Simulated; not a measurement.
# CH4AlBrOS: a spread of methods and bases, part 2 of 2

Gaussian basis; the settings change from run to run. The steps go on from the part before.

### 7 B2GP-PLYP/x2c-TZVPPall

Set apart from the defaults: high accuracy.

in.yaml

```yaml
crystal:
  periodic: [false, false, false]
  atoms:
    - {symbol: O, position_ang: [-1.657485, 0.630387, 0.831828]}
    - {symbol: C, position_ang: [-0.747300, -0.288864, 0.253991]}
    - {symbol: Al, position_ang: [0.917856, 0.627990, -0.246672]}
    - {symbol: S, position_ang: [2.550463, -0.481645, -1.166419]}
    - {symbol: Br, position_ang: [1.274339, 2.821615, 0.074496]}
    - {symbol: H, position_ang: [-2.463205, 0.163808, 1.068520]}
    - {symbol: H, position_ang: [-0.494250, -1.109666, 0.944182]}
    - {symbol: H, position_ang: [-1.160538, -0.768832, -0.647635]}
    - {symbol: H, position_ang: [1.868521, -1.640994, -1.129292]}
basis:
  gaussian: {orbitals: x2c-TZVPPall}
hamiltonian: {xc: {name: B2GP-PLYP}}
accuracy: high
output: {forces: true}
```

Command:

```
$ dft run in.yaml --threads 4 --pin off --events-out ev --progress --plain --max-ram 10444MiB
```

What it wrote, shortened:

```text
Functional definition: B2GP-PLYP
  name "B2GP-PLYP"
  cite "Karton, Tarnopolsky, Lamère, Schatz & Martin, J. Phys. Chem. A 112, 12868 (2008) doi:10.1021/jp801805p"
  cite "Becke, Phys. Rev. A 38, 3098 (1988) doi:10.1103/PhysRevA.38.3098"
  cite "Lee, Yang & Parr, Phys. Rev. B 37, 785 (1988) doi:10.1103/PhysRevB.37.785"
[...]
4174 factors; integrals over basis functions are off by at most 5.8e-8 eV
[...]
mean field -91512.54857267 eV, -3363.0241306124 hartree, gradient 2.5e-8 eV, S^2 0.000000; 0 other end points of the search recorded, 0 dependent functions left out
21 core orbitals not correlated: weight in the atoms' cores, before any rotation towards them, 1.000 or more for the frozen orbitals, at most 0.000 for the correlated occupied ones
reference -91512.54859357 eV, -3363.0241313805 hartree; 20, 20 occupied and 209, 209 virtual orbitals, 4174 factors
second order -29.22434576 eV of doubles, -0.00000000 eV of singles
[...]
Total energy: -91523.06935805 eV, -3363.4107623437 hartree
Relativity: scalar
Atom 0 at    -1.657485     0.630387     0.831828 Å, force    -0.309177     0.065062     0.142827 eV/Å
Atom 1 at    -0.747300    -0.288864     0.253991 Å, force     0.211822    -0.372923    -0.168584 eV/Å
Atom 2 at     0.917856     0.627990    -0.246672 Å, force     0.002256     0.088850     0.020027 eV/Å
Atom 3 at     2.550463    -0.481645    -1.166419 Å, force    -0.086031    -0.171777    -0.001255 eV/Å
Atom 4 at     1.274339     2.821615     0.074496 Å, force    -0.012107    -0.053213    -0.006893 eV/Å
Atom 5 at    -2.463205     0.163808     1.068520 Å, force     0.123277     0.086079    -0.032844 eV/Å
Atom 6 at    -0.494250    -1.109666     0.944182 Å, force    -0.073564     0.135317    -0.111997 eV/Å
Atom 7 at    -1.160538    -0.768832    -0.647635 Å, force     0.043599     0.074800     0.168954 eV/Å
Atom 8 at     1.868521    -1.640994    -1.129292 Å, force     0.099925     0.147805    -0.010237 eV/Å
Dipole moment:    -0.397539    -0.612730     0.034524 e Å
```

Run time: 39 s. Hardware: 4 threads, shared host; peak memory 1.9 GiB.

Largest force 0.461 eV/Å, dipole 3.51 D.

### 8 B2GP-PLYP/def2-SVPD

Changes to in.yaml since step 7:

```diff
@@ -13,5 +13,4 @@
 basis:
-  gaussian: {orbitals: x2c-TZVPPall}
+  gaussian: {orbitals: def2-SVPD}
 hamiltonian: {xc: {name: B2GP-PLYP}}
-accuracy: high
 output: {forces: true}
```

Same command.

What it wrote, shortened:

```text
Functional definition: B2GP-PLYP
  name "B2GP-PLYP"
  cite "Karton, Tarnopolsky, Lamère, Schatz & Martin, J. Phys. Chem. A 112, 12868 (2008) doi:10.1021/jp801805p"
  cite "Becke, Phys. Rev. A 38, 3098 (1988) doi:10.1103/PhysRevA.38.3098"
  cite "Lee, Yang & Parr, Phys. Rev. B 37, 785 (1988) doi:10.1103/PhysRevB.37.785"
[...]
1592 factors; integrals over basis functions are off by at most 1.0e-3 eV
[...]
mean field -90578.51040485 eV, -3328.6988610588 hartree, gradient 7.3e-6 eV, S^2 0.000000; 0 other end points of the search recorded, 0 dependent functions left out
21 core orbitals not correlated: weight in the atoms' cores, before any rotation towards them, 1.000 or more for the frozen orbitals, at most 0.000 for the correlated occupied ones
reference -90578.51054689 eV, -3328.6988662787 hartree; 20, 20 occupied and 126, 126 virtual orbitals, 1592 factors
second order -24.48998705 eV of doubles, -0.00000000 eV of singles
[...]
Total energy: -90587.32694223 eV, -3329.0228628315 hartree
Atom 0 at    -1.657485     0.630387     0.831828 Å, force    -0.183784    -0.002056     0.075993 eV/Å
Atom 1 at    -0.747300    -0.288864     0.253991 Å, force     0.248284    -0.010050    -0.106076 eV/Å
Atom 2 at     0.917856     0.627990    -0.246672 Å, force    -0.051023     0.060517     0.036155 eV/Å
Atom 3 at     2.550463    -0.481645    -1.166419 Å, force     0.162520    -0.031047    -0.075078 eV/Å
Atom 4 at     1.274339     2.821615     0.074496 Å, force     0.018958     0.151200     0.023920 eV/Å
Atom 5 at    -2.463205     0.163808     1.068520 Å, force    -0.070843     0.080834     0.047195 eV/Å
Atom 6 at    -0.494250    -1.109666     0.944182 Å, force    -0.019037    -0.083766     0.091220 eV/Å
Atom 7 at    -1.160538    -0.768832    -0.647635 Å, force    -0.089027    -0.048574    -0.074924 eV/Å
Atom 8 at     1.868521    -1.640994    -1.129292 Å, force    -0.016047    -0.117059    -0.018405 eV/Å
Dipole moment:    -0.404657    -0.628101     0.034200 e Å
```

Run time: 7 s. Hardware: 4 threads, shared host; peak memory 0.63 GiB.

Largest force 0.270 eV/Å, dipole 3.59 D.

### 9 revPBE/pcseg-2

Options: atoms shaken by 0.08 Å, a grid of angular degree 47, D3(BJ) dispersion, high accuracy.

in.yaml

```yaml
crystal:
  periodic: [false, false, false]
  atoms:
    - {symbol: O, position_ang: [-1.529972, 0.672796, 0.927691]}
    - {symbol: C, position_ang: [-0.829253, -0.322542, 0.318082]}
    - {symbol: Al, position_ang: [0.782895, 0.711351, -0.221389]}
    - {symbol: S, position_ang: [2.577291, -0.510788, -1.231274]}
    - {symbol: Br, position_ang: [1.398361, 2.738030, 0.200168]}
    - {symbol: H, position_ang: [-2.431868, 0.274797, 1.154235]}
    - {symbol: H, position_ang: [-0.451030, -1.125408, 0.963460]}
    - {symbol: H, position_ang: [-1.145708, -0.746568, -0.693627]}
    - {symbol: H, position_ang: [1.805236, -1.669808, -1.118628]}
basis:
  gaussian: {orbitals: pcseg-2, final_grid: {core_spheres: 20, valence_spheres: 16, degree: 47}}
hamiltonian: {xc: {name: revPBE}, dispersion: d3bj}
accuracy: high
output: {forces: true}
```

Launched as before.

What it wrote, shortened:

```text
Functional definition: revPBE
  name "revPBE"
  cite "Zhang & Yang, Phys. Rev. Lett. 80, 890 (1998) doi:10.1103/PhysRevLett.80.890"
  cite "Perdew, Burke & Ernzerhof, Phys. Rev. Lett. 77, 3865 (1996) doi:10.1103/PhysRevLett.77.3865"
[...]
3996 factors; integrals over basis functions are off by at most 7.7e-8 eV
[...]
mean field -90623.13577956 eV, -3330.3388133314 hartree, gradient 1.8e-8 eV, S^2 0.000000; 0 other end points of the search recorded, 0 dependent functions left out
[...]
reference -90623.13578535 eV, -3330.3388135438 hartree; 41, 41 occupied and 186, 186 virtual orbitals, 3996 factors
Total energy: -90623.63749614 eV, -3330.3572510756 hartree
Atom 0 at    -1.529972     0.672796     0.927691 Å, force    -3.778731     0.223436     1.306123 eV/Å
Atom 1 at    -0.829253    -0.322542     0.318082 Å, force     2.857641    -0.889105    -2.311252 eV/Å
Atom 2 at     0.782895     0.711351    -0.221389 Å, force     1.529260    -2.538093    -1.003303 eV/Å
Atom 3 at     2.577291    -0.510788    -1.231274 Å, force    -1.777759    -0.007620     0.692957 eV/Å
Atom 4 at     1.398361     2.738030     0.200168 Å, force     0.237042     1.637410     0.337725 eV/Å
Atom 5 at    -2.431868     0.274797     1.154235 Å, force     1.148065     1.039925    -0.076606 eV/Å
Atom 6 at    -0.451030    -1.125408     0.963460 Å, force    -0.280852    -0.379294     0.155739 eV/Å
Atom 7 at    -1.145708    -0.746568    -0.693627 Å, force    -0.488312     0.242908     1.034952 eV/Å
Atom 8 at     1.805236    -1.669808    -1.118628 Å, force     0.553646     0.670433    -0.136335 eV/Å
Dipole moment:    -0.748840    -0.304964     0.167591 e Å
```

It took 10 s on 4 threads, shared host; peak memory 1.2 GiB.

Largest force 4.004 eV/Å, dipole 3.97 D.

### 10 CCSD/def2-SVPD

in.yaml

```yaml
crystal:
  periodic: [false, false, false]
  atoms:
    - {symbol: O, position_ang: [-1.657485, 0.630387, 0.831828]}
    - {symbol: C, position_ang: [-0.747300, -0.288864, 0.253991]}
    - {symbol: Al, position_ang: [0.917856, 0.627990, -0.246672]}
    - {symbol: S, position_ang: [2.550463, -0.481645, -1.166419]}
    - {symbol: Br, position_ang: [1.274339, 2.821615, 0.074496]}
    - {symbol: H, position_ang: [-2.463205, 0.163808, 1.068520]}
    - {symbol: H, position_ang: [-0.494250, -1.109666, 0.944182]}
    - {symbol: H, position_ang: [-1.160538, -0.768832, -0.647635]}
    - {symbol: H, position_ang: [1.868521, -1.640994, -1.129292]}
basis:
  gaussian: {orbitals: def2-SVPD}
hamiltonian: {xc: {name: HF}}
correlation: {method: ccsd}
```

Launched as before.

What it wrote, shortened:

```text
Functional definition: HF
  name "HF"
  cite "Fock, Z. Phys. 61, 126 (1930) doi:10.1007/BF01340294"
  parent pbe
[...]
1592 factors; integrals over basis functions are off by at most 1.0e-3 eV
[...]
mean field -90517.31127554 eV, -3326.4498345390 hartree, gradient 3.2e-6 eV, S^2 0.000000; 0 other end points of the search recorded, 0 dependent functions left out
21 core orbitals not correlated: weight in the atoms' cores, before any rotation towards them, 1.000 or more for the frozen orbitals, at most 0.000 for the correlated occupied ones
reference -90517.31127554 eV, -3326.4498345390 hartree; 20, 20 occupied and 126, 126 virtual orbitals, 1592 factors
second order -21.25241604 eV of doubles, -0.00000000 eV of singles
cycle   1  -21.73776172 eV  change   -4.9e-1 eV  update   9.9e-2
[...]
cycle   9  -22.31258182 eV  change   -2.9e-5 eV  update   2.3e-5
Total energy: -90539.62385736 eV, -3327.2698067969 hartree
```

It took 8 s on 4 threads, shared host; peak memory 1.7 GiB.

T1 0.011.

### 11 The runs in one table

```csv
level,charge,multiplicity,geometry,functions,energy (eV),time
r2SCAN/STO-3G,0,1,relaxed,50,-89623.343,2.2 s
B2PLYP/aug-cc-pVTZ,0,3,shaken,343,-90608.051,3.3 min
LC-wPBE/def2-mTZVP,0,1,shaken,135,-90607.879,1.4 s
PBE0/def2-TZVPP,0,1,relaxed,250,-90614.221,2.4 s
wB97X-V/cc-pVTZ,0,1,relaxed,227,-90623.765,5.5 s
B2GP-PLYP/x2c-TZVPPall,0,1,relaxed,250,-91523.069,39 s
B2GP-PLYP/def2-SVPD,0,1,relaxed,167,-90587.327,7 s
revPBE/pcseg-2,0,1,shaken,227,-90623.637,10 s
CCSD/def2-SVPD,0,1,relaxed,167,-90539.624,8 s
```

### 12 Results

This closing draws on all 2 parts.

| quantity | value |
| --- | --- |
| runs | 9 |
| quickest | LC-wPBE/def2-mTZVP, 1.4 s |
| slowest | B2PLYP/aug-cc-pVTZ, 3.3 min |
| spread of total energies, same state and geometry | 1899.7 eV |
| dipole, same state and geometry | 3.51 to 3.71 D |

B2PLYP/aug-cc-pVTZ took 142 times as long as LC-wPBE/def2-mTZVP. The jobs differ in tasks and options as well as level. Total energies at one charge and spin differ by 1900 eV between levels, so only differences within one level mean anything. Some of these runs are scalar-relativistic and others not, which shifts the totals of all-electron atoms past neon by eV; core potentials, where a basis has them, take the core out of the total altogether. At the PBE0-D4/def2-TZVP geometry and in the same state, runs without warnings or point charges leave forces up to 4.42 eV/Å (r2SCAN/STO-3G). At that geometry and state the dipole changes by 6 % between the lowest and highest value.
